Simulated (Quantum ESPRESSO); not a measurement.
# MnRu (P-6m2) in Quantum ESPRESSO: single point with PBEsol

Aim: the single point of MnRu with PBEsol.

All numbers are computed with Quantum ESPRESSO 7.5; they aren't measurements. Logs are shortened: lines on timing, memory, paths and dates and some standing lists are left out, and cuts for length are marked.

**1. The structure**

The structure is hexagonal, space group P-6m2 (No. 187). The conventional cell has a = 2.625 Å, b = 2.625 Å, c = 4.066 Å, α = 90.00°, β = 90.00°, γ = 120.00°. Around Ru (site symmetry -6m2) lie 6 Mn at 2.54 Å and 6 Ru at 2.63 Å. Around Mn (site symmetry -6m2) lie 6 Ru at 2.54 Å and 6 Mn at 2.63 Å.

The cell comes from a database or a generator and needn't be the stable form of this composition.

**2. Single point, PBEsol, collinear spin, ferromagnetic start**

Contents of run.py:

```python
import numpy as np
from ase.calculators.espresso import Espresso, EspressoProfile
from ase.io import read

atoms = read('MnRu.cif')
atoms.set_initial_magnetic_moments([1.0, 4.0])

input_data = {
    'control': {'calculation': 'scf', 'prefix': 'pwscf', 'outdir': './tmp', 'tprnfor': True, 'tstress': True, 'disk_io': 'nowf'},
    'system': {'ecutwfc': 45.0, 'ecutrho': 360.0, 'nbnd': 26, 'occupations': 'smearing', 'smearing': 'fd', 'degauss': 0.00367493, 'nspin': 2},
    'electrons': {'conv_thr': 4e-10, 'electron_maxstep': 120, 'mixing_beta': 0.3},
}
pseudopotentials = {'Ru': 'ru_pbesol_v1.2.uspp.F.UPF', 'Mn': 'mn_pbesol_v1.5.uspp.F.UPF'}
profile = EspressoProfile(command='mpirun -n 2 pw.x -nk 2', pseudo_dir='pseudo')
dft = Espresso(profile=profile, input_data=input_data, pseudopotentials=pseudopotentials, kpts=(12, 12, 7), koffset=(0, 0, 0))
atoms.calc = dft

print(f'energy {atoms.get_potential_energy():.8f} eV')
print('forces (eV/A)')
print(np.round(atoms.get_forces(), 6))
print('stress (eV/A^3, Voigt)')
print(np.round(atoms.get_stress(), 8))
print(f'Fermi level {dft.get_fermi_level():.4f} eV')
```

Contents of MnRu.cif:

```cif
data_MnRu
_cell_length_a 2.62521914
_cell_length_b 2.62521914
_cell_length_c 4.06550715
_cell_angle_alpha 90.00000000
_cell_angle_beta 90.00000000
_cell_angle_gamma 120.00000000
_space_group_name_H-M_alt 'P1'
_space_group_name_Hall 'P 1'
_space_group_IT_number 1
loop_
_space_group_symop_operation_xyz
'x,y,z'
loop_
_atom_site_label
_atom_site_type_symbol
_atom_site_symmetry_multiplicity
_atom_site_Wyckoff_symbol
_atom_site_fract_x
_atom_site_fract_y
_atom_site_fract_z
_atom_site_occupancy
Ru1 Ru 1 a 0.3333333333 0.6666666667 0.0000000000 1
Mn1 Mn 1 a 0.6666666667 0.3333333333 0.5000000000 1
```

Potentials or basis: GBRV 1.5 PBEsol.

Launch:

```
$ OMP_NUM_THREADS=1 python run.py
```

Standard output:

```text
energy -5514.71326784 eV
forces (eV/A)
[[0. 0. 0.]
 [0. 0. 0.]]
stress (eV/A^3, Voigt)
[ 0.03267448  0.03267448  0.02424212 -0.         -0.          0.        ]
Fermi level 22.0023 eV
```

espresso.pwi:

```text
&CONTROL
   calculation      = 'scf'
   tstress          = .true.
   tprnfor          = .true.
   outdir           = './tmp'
   prefix           = 'pwscf'
   disk_io          = 'nowf'
   pseudo_dir       = 'pseudo'
/
&SYSTEM
   nbnd             = 26
   ecutwfc          = 45.0
   ecutrho          = 360.0
   occupations      = 'smearing'
   degauss          = 0.00367493
   smearing         = 'fd'
   nspin            = 2
   starting_magnetization(1) = 1.0
   starting_magnetization(2) = 4.0
   ntyp             = 2
   nat              = 2
   ibrav            = 0
/
&ELECTRONS
   electron_maxstep = 120
   conv_thr         = 4e-10
   mixing_beta      = 0.3
/
&IONS
/
&CELL
/
&FCP
/
&RISM
/
ATOMIC_SPECIES
Ru  101.07 ru_pbesol_v1.2.uspp.F.UPF
Mn  54.938044 mn_pbesol_v1.5.uspp.F.UPF

K_POINTS automatic
12 12 7  0 0 0

CELL_PARAMETERS angstrom
2.62521914000000 0.00000000000000 0.00000000000000
-1.31260957000000 2.27350646574114 0.00000000000000
0.00000000000000 0.00000000000000 4.06550715000000

ATOMIC_POSITIONS angstrom
Ru  -0.0000000001 1.5156709772 0.0000000000  
Mn  1.3126095701 0.7578354885 2.0327535750
```

espresso.pwo:

```text
This program is part of the open-source Quantum ESPRESSO suite
     for quantum simulation of materials; please cite
         "P. Giannozzi et al., J. Phys.:Condens. Matter 21 395502 (2009);
         "P. Giannozzi et al., J. Phys.:Condens. Matter 29 465901 (2017);
         "P. Giannozzi et al., J. Chem. Phys. 152 154105 (2020);
     in publications or presentations arising from this work. More details at

Warning: card &CELL ignored
Warning: card &FCP ignored
Warning: card &RISM ignored

     Message from routine setup:
     using ibrav=0 with symmetry is DISCOURAGED, use correct ibrav instead

     K-points division:     npool     =       2
     Subspace diagonalization in iterative solution of the eigenvalue problem:
     a serial algorithm will be used

     G-vector sticks info
     --------------------
     sticks:   dense  smooth     PW     G-vecs:    dense   smooth      PW
     Sum         595     313     97                18821     6777    1207

     Using Slab Decomposition

     bravais-lattice index     =            0
     lattice parameter (alat)  =       4.9609  a.u.
     unit-cell volume          =     163.7469 (a.u.)^3
     number of atoms/cell      =            2
     number of atomic types    =            2
     number of electrons       =        31.00
     number of Kohn-Sham states=           26
     kinetic-energy cutoff     =      45.0000  Ry
     charge density cutoff     =     360.0000  Ry
     scf convergence threshold =      4.0E-10
     mixing beta               =       0.3000
     number of iterations used =            8  plain     mixing
     Exchange-correlation= SLA  PW   PSX  PSC
                           (   1   4  10   8   0   0   0)

     celldm(1)=   4.960945  celldm(2)=   0.000000  celldm(3)=   0.000000
     celldm(4)=   0.000000  celldm(5)=   0.000000  celldm(6)=   0.000000

     crystal axes: (cart. coord. in units of alat)
               a(1) = (   1.000000   0.000000   0.000000 )
               a(2) = (  -0.500000   0.866025   0.000000 )
               a(3) = (   0.000000   0.000000   1.548635 )

     reciprocal axes: (cart. coord. in units 2 pi/alat)
               b(1) = (  1.000000  0.577350 -0.000000 )
               b(2) = (  0.000000  1.154701  0.000000 )
               b(3) = (  0.000000 -0.000000  0.645730 )

     PseudoPot. # 1 for Ru read from file:
     ru_pbesol_v1.2.uspp.F.UPF
     Pseudo is Ultrasoft + core correction, Zval = 16.0
     Generated by new atomic code, or converted to UPF format
     Using radial grid of  967 points,  6 beta functions with:
                l(1) =   0
                l(2) =   0
                l(3) =   1
                l(4) =   1
                l(5) =   2
                l(6) =   2
     Q(r) pseudized with  8 coefficients,  rinner =    1.300   1.300   1.300
                                                       1.300   1.300

     PseudoPot. # 2 for Mn read from file:
     mn_pbesol_v1.5.uspp.F.UPF
     Pseudo is Ultrasoft + core correction, Zval = 15.0
     Generated by new atomic code, or converted to UPF format
     Using radial grid of  859 points,  6 beta functions with:
                l(1) =   0
                l(2) =   0
                l(3) =   1
                l(4) =   1
                l(5) =   2
                l(6) =   2
     Q(r) pseudized with  8 coefficients,  rinner =    0.950   0.950   0.950
                                                       0.950   0.950

     atomic species   valence    mass     pseudopotential
     Ru               16.00   101.07000     Ru( 1.00)
     Mn               15.00    54.93804     Mn( 1.00)

     Starting magnetic structure
     atomic species   magnetization
     Ru              0.062
     Mn              0.267

     12 Sym. Ops. (no inversion) found

   Cartesian axes

     site n.     atom                  positions (alat units)
         1        Ru     tau(   1) = (  -0.0000000   0.5773503   0.0000000  )
         2        Mn     tau(   2) = (   0.5000000   0.2886751   0.7743177  )

     number of k points=    76  Fermi-Dirac smearing, width (Ry)=  0.0037
                       cart. coord. in units 2pi/alat
        k(    1) = (   0.0000000   0.0000000   0.0000000), wk =   0.0009921
        k(    2) = (   0.0000000   0.0000000   0.0922471), wk =   0.0019841
        k(    3) = (   0.0000000   0.0000000   0.1844942), wk =   0.0019841
        k(    4) = (   0.0000000   0.0000000   0.2767413), wk =   0.0019841
        k(    5) = (   0.0000000   0.0962250   0.0000000), wk =   0.0059524
        k(    6) = (   0.0000000   0.0962250   0.0922471), wk =   0.0119048
[... 68 lines left out ...]
        k(   75) = (   0.3333333   0.5773503   0.1844942), wk =   0.0039683
        k(   76) = (   0.3333333   0.5773503   0.2767413), wk =   0.0039683

     Dense  grid:    18821 G-vectors     FFT dimensions: (  30,  30,  48)

     Smooth grid:     6777 G-vectors     FFT dimensions: (  24,  24,  36)

     Check: negative core charge=   -0.000015
     Generating pointlists ...
     new r_m :   0.3984 (alat units)  1.9765 (a.u.) for type    1
     new r_m :   0.3984 (alat units)  1.9765 (a.u.) for type    2

     Initial potential from superposition of free atoms

     starting charge      29.4999, renormalised to      31.0000

     negative rho (up, down):  3.779E-02 3.344E-02
     Starting wfcs are   26 randomized atomic wfcs

     Self-consistent Calculation

     iteration #  1     ecut=    45.00 Ry     beta= 0.30
     Davidson diagonalization with overlap
     ethr =  1.00E-02,  avg # of iterations =  5.3

     negative rho (up, down):  3.661E-02 3.348E-02

     total energy              =    -403.86001861 Ry
     estimated scf accuracy    <       5.65213890 Ry

     total magnetization       =     1.23 Bohr mag/cell
     absolute magnetization    =     1.32 Bohr mag/cell

     iteration #  2     ecut=    45.00 Ry     beta= 0.30
     Davidson diagonalization with overlap
     ethr =  1.00E-02,  avg # of iterations =  2.0

     negative rho (up, down):  3.692E-02 3.413E-02

     total energy              =    -403.61123960 Ry
     estimated scf accuracy    <      20.23610569 Ry

     total magnetization       =     0.75 Bohr mag/cell
     absolute magnetization    =     0.77 Bohr mag/cell

     iteration #  3     ecut=    45.00 Ry     beta= 0.30
     Davidson diagonalization with overlap
     ethr =  1.00E-02,  avg # of iterations =  1.1

     negative rho (up, down):  3.644E-02 3.465E-02

     total energy              =    -405.17458954 Ry
     estimated scf accuracy    <       1.17035367 Ry

     total magnetization       =     1.93 Bohr mag/cell
     absolute magnetization    =     2.00 Bohr mag/cell

     iteration #  4     ecut=    45.00 Ry     beta= 0.30
     Davidson diagonalization with overlap
     ethr =  3.78E-03,  avg # of iterations =  1.0

     negative rho (up, down):  3.636E-02 3.529E-02

     total energy              =    -405.27623949 Ry
     estimated scf accuracy    <       0.19685503 Ry
[... 160 lines left out ...]
     iteration # 18     ecut=    45.00 Ry     beta= 0.30
     Davidson diagonalization with overlap
     ethr =  2.24E-09,  avg # of iterations =  1.2

     negative rho (up, down):  3.565E-02 3.566E-02

     total energy              =    -405.32398462 Ry
     estimated scf accuracy    <       0.00000001 Ry

     total magnetization       =     0.00 Bohr mag/cell
     absolute magnetization    =     0.00 Bohr mag/cell

     iteration # 19     ecut=    45.00 Ry     beta= 0.30
     Davidson diagonalization with overlap
     ethr =  4.59E-11,  avg # of iterations =  2.7

     negative rho (up, down):  3.566E-02 3.566E-02

     total energy              =    -405.32398463 Ry
     estimated scf accuracy    <          1.4E-09 Ry

     total magnetization       =     0.00 Bohr mag/cell
     absolute magnetization    =     0.00 Bohr mag/cell

     iteration # 20     ecut=    45.00 Ry     beta= 0.30
     Davidson diagonalization with overlap
     ethr =  4.55E-12,  avg # of iterations =  2.8

     negative rho (up, down):  3.566E-02 3.566E-02

     Magnetic moment per site  (integrated on atomic sphere of radius R)
     atom   1 (R=0.398)  charge= 13.6436  magn=  0.0000
     atom   2 (R=0.398)  charge= 13.5149  magn= -0.0000

     End of self-consistent calculation

     Number of k-points >= 100: set verbosity='high' to print the bands.

     the Fermi energy is    22.0023 ev

!    total energy              =    -405.32398463 Ry
     estimated scf accuracy    <          1.2E-10 Ry
     smearing contrib. (-TS)   =      -0.00119400 Ry
     internal energy E=F+TS    =    -405.32279063 Ry

     The total energy is F=E-TS. E is the sum of the following terms:
     one-electron contribution =    -110.26017071 Ry
     hartree contribution      =      76.58548600 Ry
     xc contribution           =     -52.03863578 Ry
     ewald contribution        =    -319.60947015 Ry

     total magnetization       =    -0.00 Bohr mag/cell
     absolute magnetization    =     0.00 Bohr mag/cell

     convergence has been achieved in  20 iterations

     negative rho (up, down):  3.566E-02 3.566E-02

     Forces acting on atoms (cartesian axes, Ry/au):

     atom    1 type  1   force =     0.00000000    0.00000000    0.00000000
     atom    2 type  2   force =     0.00000000    0.00000000    0.00000000

     Total force =     0.000000     Total SCF correction =     0.000000

     Computing stress (Cartesian axis) and pressure

     negative rho (up, down):  3.566E-02 3.566E-02
          total   stress  (Ry/bohr**3)                   (kbar)     P=      -47.85
  -0.00035587  -0.00000000   0.00000000          -52.35       -0.00        0.00
   0.00000000  -0.00035587   0.00000000            0.00      -52.35        0.00
   0.00000000   0.00000000  -0.00026403            0.00        0.00      -38.84

=------------------------------------------------------------------------------=
   JOB DONE.
=------------------------------------------------------------------------------=
```

Wall time 3.2 min (2 MPI ranks of Intel Xeon at 2.50GHz (Skylake/Cascade Lake), shared host); peak memory 0.22 GiB.

Results:

* Free energy: -5514.7138 eV
* Pressure: -4.8 GPa
* Band gap on the k mesh: none (metal or under the smearing width)
* Net moment: 0.00 μB per cell
* Absolute moment: 0.00 μB per cell
* Valence electrons inside the program's atomic spheres: Ru 13.64; Mn 13.51

Caveat: the starting moments collapsed, and a magnetic state may lie lower.

**3. The reference run**

An earlier run on the cell as given: functional PBEsol; potentials or basis GBRV 1.5 PBEsol; cutoff 612 eV; density cutoff 4898 eV; k mesh 12 × 12 × 7; occupations fermi-dirac, width 0.05 eV; collinear spin, ferromagnetic start; starting moments [1.0, 4.0] μB.

* Pressure: -4.8 GPa
* Band gap on the k mesh: none (metal or under the smearing width)
* Net moment: 0.00 μB per cell
* Absolute moment: 0.00 μB per cell
* Valence electrons inside the program's atomic spheres: Ru 13.64; Mn 13.51
